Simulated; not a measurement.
# CO on a Ti(100) slab cut from the P6_3/mmc phase: a probe moved over the surface at fixed height

How does the energy of CO on a Ti(100) slab cut from the P6_3/mmc phase (12 atoms of substrate and one adsorbate in a 2 × 1 cell) change over two coordinates at once? A grid of runs gives the map.

Computed with an electronic-structure code (DFT PBE+D3(BJ), scalar-relativistic, plane waves, PAW, unless a step's input says otherwise).

2 further runs of the same task are left out: 2 set aside as unsound or not needed.

### Step 1. The structure to begin with

Symmetry: P6_3/mmc, No. 194, hexagonal system. Conventional cell: a = 2.886 Å, b = 2.886 Å, c = 4.574 Å, α = 90.00°, β = 90.00°, γ = 120.00°. Ti (site symmetry -6m2) has 12 Ti at 2.83 to 2.89 Å as nearest neighbours.

Coordinates:

```cif
data_structure
_symmetry_space_group_name_H-M 'P6_3/mmc'
_symmetry_Int_Tables_number 194
_cell_length_a 2.8862
_cell_length_b 2.8862
_cell_length_c 4.5740
_cell_angle_alpha 90.000
_cell_angle_beta 90.000
_cell_angle_gamma 120.000
_cell_volume 33.00
loop_
_atom_site_label
_atom_site_type_symbol
_atom_site_symmetry_multiplicity
_atom_site_Wyckoff_symbol
_atom_site_fract_x
_atom_site_fract_y
_atom_site_fract_z
_atom_site_occupancy
Ti1 Ti 2 c 0.33333 0.66667 0.25000 1
```

It is the result of an earlier relaxation at this level (volume 16.50 Å³/atom; gap on the mesh: none (metal)).

### Step 2. Plan of the scan

Atoms count from 1 in the order of the input.

CO (O end down) is moved over the surface cell at a fixed height above a rigid substrate; the origin of the map has the adsorbate above Ti11; the height is held at 3.70 Å.

First coordinate, position of O13 along the first surface vector, from above Ti11: 4 values from 0.00 to 0.75, periodic. Second coordinate, position of O13 along the second surface vector, from above Ti11: 4 values from 0.00 to 0.75, periodic.

Nothing else is relaxed. Points are written as (first, second).

The two vectors of the plane (Å): (2.886, 0.000, 0.000); (0.000, 4.574, 0.000).

Below, 8 of the grid's runs; all are launched alike.

### Step 3. Grid point (0/4, 0/4) of the map's two axes

A dipole layer in the vacuum cancels the field that periodic copies would set up if the slab's two faces differ.

input.yaml reads:

```yaml
crystal:
  lattice:
    - [5.7723543929, 0.0, 0.0]
    - [0.0, 4.5739693184, 0.0]
    - [0.0, 0.0, 24.9019456848]
  atoms:
    - { symbol: Ti, position: [0.0, 0.75, 0.1606300187] }
    - { symbol: Ti, position: [0.5, 0.75, 0.1606300187] }
    - { symbol: Ti, position: [0.25, 0.25, 0.1940879501] }
    - { symbol: Ti, position: [0.75, 0.25, 0.1940879501] }
    - { symbol: Ti, position: [0.25, 0.75, 0.2610038129] }
    - { symbol: Ti, position: [0.75, 0.75, 0.2610038129] }
    - { symbol: Ti, position: [0.0, 0.25, 0.2943786325] }
    - { symbol: Ti, position: [0.5, 0.25, 0.2943786325] }
    - { symbol: Ti, position: [0.0, 0.75, 0.358860035] }
    - { symbol: Ti, position: [0.5, 0.75, 0.358860035] }
    - { symbol: Ti, position: [0.25, 0.25, 0.3916138043] }
    - { symbol: Ti, position: [0.75, 0.25, 0.3916138043] }
    - { symbol: O, position: [0.25, 0.25, 0.5401965716] }
    - { symbol: C, position: [0.25, 0.25, 0.586377702] }
basis:
  ecutwfc: 420
kpoints:
  mp_grid: { grid: [5, 6, 1] }
hamiltonian:
  xc: pbe
  pseudopotentials: { kind: paw, paw: { folder: soft_1 } }
  dispersion: d3bj
scf:
  occupations: { method: gaussian, width: 0.1 }
output:
  forces: true
  eigenvalues: true
efield:
  axis: 3
  dipole_correction: true
  ramp_width: 0.04
```

Started as:

```sh
> dft run input.yaml --threads 4 --pin off --max-ram 12288MiB --backend cpu --events-out ev --progress --plain --runs-dir out
```

What it wrote, cut to the lines that bear on the results:

```text
Warning: RAYON_NUM_THREADS=4 ignored (pool sized by the plan → 4); use --threads N
[...]
Pseudopotentials: kind: paw
Pseudopotential: Ti, paw, valence charge 12, recommended cutoff 420 eV (normal), <dir>
Pseudopotential: O, paw, valence charge 6, recommended cutoff 420 eV (normal), <dir>
Pseudopotential: C, paw, valence charge 4, recommended cutoff 420 eV (normal), <dir>
Functional definition: PBE
[...]
Crystal: 14 atoms, lattice volume = 657.475 Å³
Basis set: ecut = 420 eV, 12907 PW (Γ), exchange–correlation on 80×64×360 points (8 copies of the dense FFT grid, shifted against one another)
Bands: 93, of which v1, the nominal top of the filled ones, is band 77 counted from 1 (76 counted from 0)
Symmetry: 4 space group operations
Space group: Pmm2 (ITA 25), of the structure as read, at distance tolerance 8.7e-5 Å
k-points: 12 of 30
[...]
SCF iter   1: F=—  HF=-30823.624409 eV  |F-HF|=—  |Δ(HF+E_count)|=         —  Δρ=5.45e-2  dr2=1.54e2  ethr=3.10e-3  p=0.000 e·Å  D=3.97e-7 V/Å  ΔV_dip=-0.00 eV  dr2_dipole=3.23e-1  V_vac-E_F(+/−)=8.19/8.19 eV  ⟨swp⟩=9.9  Hψ=5634  notcnv=0
[...]
SCF iter  19: F=-30811.198053 eV  HF=-30811.198053 eV  |F-HF|=9.66e-9  |Δ(HF+E_count)|=   5.66e-8  Δρ=9.21e-7  dr2=7.59e-9  ethr=6.49e-11  p=-0.021 e·Å  D=-5.72e-3 V/Å  ΔV_dip=0.14 eV  dr2_dipole=9.85e-10  V_vac-E_F(+/−)=3.93/3.79 eV  ⟨swp⟩=22.8  Hψ=6183  notcnv=0
[...]
SCF converged after 19 iterations
Free energy (F): -30811.198053 eV
[...]
E sigma→0 (E₀):  -30811.146526 eV
Entropy (-TS):   -0.103054 eV (-7.361 meV/atom)
Fermi energy:    2.021009 eV
Dipole field:    D = -0.005697 V/Å  (p = -0.020698 e·Å, saw-weighted, corrected)
Work function:   Φ+ = 3.9332 eV   Φ− = 3.7913 eV
Levels:          The Fermi level and band energies are counted from a zero that moves with the ramp; work functions are not
[...]
--- Forces (eV/Å), atoms counted from 1 ---
  atom   1  Ti     0.00038294     0.00000000     0.17458249
  atom   2  Ti    -0.00038294     0.00000000     0.17458249
  atom   3  Ti     0.00000000     0.00000000     0.11925644
  atom   4  Ti     0.00000000     0.00000000     0.12121139
  atom   5  Ti     0.00000000    -0.00000000    -0.31431602
  atom   6  Ti     0.00000000    -0.00000000    -0.30890744
  atom   7  Ti    -0.00215576    -0.00000000    -0.01867473
  atom   8  Ti     0.00215576    -0.00000000    -0.01867473
[...]
--- Band table (eV; the first three rows and the last of 12) ---
[...]
```

It took 39 s on 4 threads of AMD EPYC 7R13 (Zen 3), shared host; peak memory 1.7 GiB.

This gives work function 3.93 eV (top face), 3.79 eV (bottom face); dipole along +c -0.021 e·Å per cell.

### Step 4. The run at (2/4, 0/4) of the map's two axes

input.yaml, as its differences from that of step 3:

```diff
@@ -18,4 +18,4 @@
     - { symbol: Ti, position: [0.75, 0.25, 0.3916138043] }
-    - { symbol: O, position: [0.25, 0.25, 0.5401965716] }
-    - { symbol: C, position: [0.25, 0.25, 0.586377702] }
+    - { symbol: O, position: [0.5, 0.25, 0.5401965716] }
+    - { symbol: C, position: [0.5, 0.25, 0.586377702] }
 basis:
```

Started as:

```sh
> dft run input.yaml --threads 4 --pin off --max-ram 12288MiB --backend cpu --events-out ev --progress --plain --runs-dir out
```

What it wrote, cut to the lines that bear on the results:

```text
[...]
SCF converged after 19 iterations
Free energy (F): -30811.189736 eV
[...]
E sigma→0 (E₀):  -30811.138121 eV
Entropy (-TS):   -0.103231 eV (-7.374 meV/atom)
Fermi energy:    2.024925 eV
Dipole field:    D = -0.005375 V/Å  (p = -0.019528 e·Å, saw-weighted, corrected)
Work function:   Φ+ = 3.9246 eV   Φ− = 3.7908 eV
Levels:          The Fermi level and band energies are counted from a zero that moves with the ramp; work functions are not
[...]
--- Forces (eV/Å), atoms counted from 1 ---
  atom   1  Ti     0.00000000     0.00000000     0.17382933
  atom   2  Ti     0.00000000     0.00000000     0.17539899
  atom   3  Ti     0.00023937     0.00000000     0.11965203
  atom   4  Ti    -0.00023937     0.00000000     0.11965203
  atom   5  Ti    -0.00092932    -0.00000000    -0.31279439
  atom   6  Ti     0.00092932    -0.00000000    -0.31279439
  atom   7  Ti     0.00000000    -0.00000000    -0.02051535
  atom   8  Ti     0.00000000    -0.00000000    -0.00745771
[...]
--- Band table (eV; the first three rows and the last of 12) ---
[...]
```

Wall time 38 s (4 threads of AMD EPYC 7R13 (Zen 3), shared host); peak memory 1.7 GiB.

Read from this run: work function 3.92 eV (top face), 3.79 eV (bottom face); dipole along +c -0.020 e·Å per cell.

### Step 5. The run at (2/4, 2/4) of the map's two axes

input.yaml, as its differences from that of step 4:

```diff
@@ -18,4 +18,4 @@
     - { symbol: Ti, position: [0.75, 0.25, 0.3916138043] }
-    - { symbol: O, position: [0.5, 0.25, 0.5401965716] }
-    - { symbol: C, position: [0.5, 0.25, 0.586377702] }
+    - { symbol: O, position: [0.5, 0.75, 0.5401965716] }
+    - { symbol: C, position: [0.5, 0.75, 0.586377702] }
 basis:
```

Started as:

```sh
> dft run input.yaml --threads 4 --pin off --max-ram 12288MiB --backend cpu --events-out ev --progress --plain --runs-dir out
```

What it wrote, cut to the lines that bear on the results:

```text
[...]
SCF converged after 19 iterations
Free energy (F): -30811.169669 eV
[...]
E sigma→0 (E₀):  -30811.118084 eV
Entropy (-TS):   -0.103170 eV (-7.369 meV/atom)
Fermi energy:    1.979763 eV
Dipole field:    D = -0.010622 V/Å  (p = -0.038596 e·Å, saw-weighted, corrected)
Work function:   Φ+ = 4.0545 eV   Φ− = 3.7900 eV
Levels:          The Fermi level and band energies are counted from a zero that moves with the ramp; work functions are not
[...]
--- Forces (eV/Å), atoms counted from 1 ---
  atom   1  Ti     0.00000000     0.00000000     0.17179415
  atom   2  Ti     0.00000000     0.00000000     0.17260212
  atom   3  Ti    -0.00033052     0.00000000     0.11797821
  atom   4  Ti     0.00033052     0.00000000     0.11797821
  atom   5  Ti    -0.00040804    -0.00000000    -0.31087821
  atom   6  Ti     0.00040804    -0.00000000    -0.31087821
  atom   7  Ti     0.00000000    -0.00000000    -0.00210711
  atom   8  Ti     0.00000000    -0.00000000    -0.00069054
[...]
--- Band table (eV; the first three rows and the last of 12) ---
[...]
```

It took 37 s on 4 threads of AMD EPYC 7R13 (Zen 3), shared host; peak memory 1.7 GiB.

From the log: work function 4.05 eV (top face), 3.79 eV (bottom face); dipole along +c -0.039 e·Å per cell.

### Step 6. Grid point (0/4, 1/4) of the map's two axes

input.yaml, as its differences from that of step 5:

```diff
@@ -18,4 +18,4 @@
     - { symbol: Ti, position: [0.75, 0.25, 0.3916138043] }
-    - { symbol: O, position: [0.5, 0.75, 0.5401965716] }
-    - { symbol: C, position: [0.5, 0.75, 0.586377702] }
+    - { symbol: O, position: [0.25, 0.5, 0.5401965716] }
+    - { symbol: C, position: [0.25, 0.5, 0.586377702] }
 basis:
```

Started as:

```sh
> dft run input.yaml --threads 4 --pin off --max-ram 12288MiB --backend cpu --events-out ev --progress --plain --runs-dir out
```

What it wrote, cut to the lines that bear on the results:

```text
[...]
SCF converged after 19 iterations
Free energy (F): -30811.183503 eV
[...]
E sigma→0 (E₀):  -30811.131960 eV
Entropy (-TS):   -0.103086 eV (-7.363 meV/atom)
Fermi energy:    2.000733 eV
Dipole field:    D = -0.008113 V/Å  (p = -0.029479 e·Å, saw-weighted, corrected)
Work function:   Φ+ = 3.9925 eV   Φ− = 3.7904 eV
Levels:          The Fermi level and band energies are counted from a zero that moves with the ramp; work functions are not
[...]
--- Forces (eV/Å), atoms counted from 1 ---
  atom   1  Ti     0.00061888     0.00052114     0.17325232
  atom   2  Ti    -0.00061888     0.00052114     0.17325232
  atom   3  Ti     0.00000000     0.00013787     0.11828423
  atom   4  Ti     0.00000000    -0.00033667     0.11974713
  atom   5  Ti     0.00000000     0.00272147    -0.31322966
  atom   6  Ti     0.00000000     0.00178626    -0.30878070
  atom   7  Ti    -0.00068766    -0.00247489    -0.00954635
  atom   8  Ti     0.00068766    -0.00247489    -0.00954635
[...]
--- Band table (eV; the first three rows and the last of 12) ---
[...]
```

Run time: 38 s. Hardware: 4 threads of AMD EPYC 7R13 (Zen 3), shared host; peak memory 1.7 GiB.

Read from this run: work function 3.99 eV (top face), 3.79 eV (bottom face); dipole along +c -0.029 e·Å per cell.

[end of part 1 of 2]
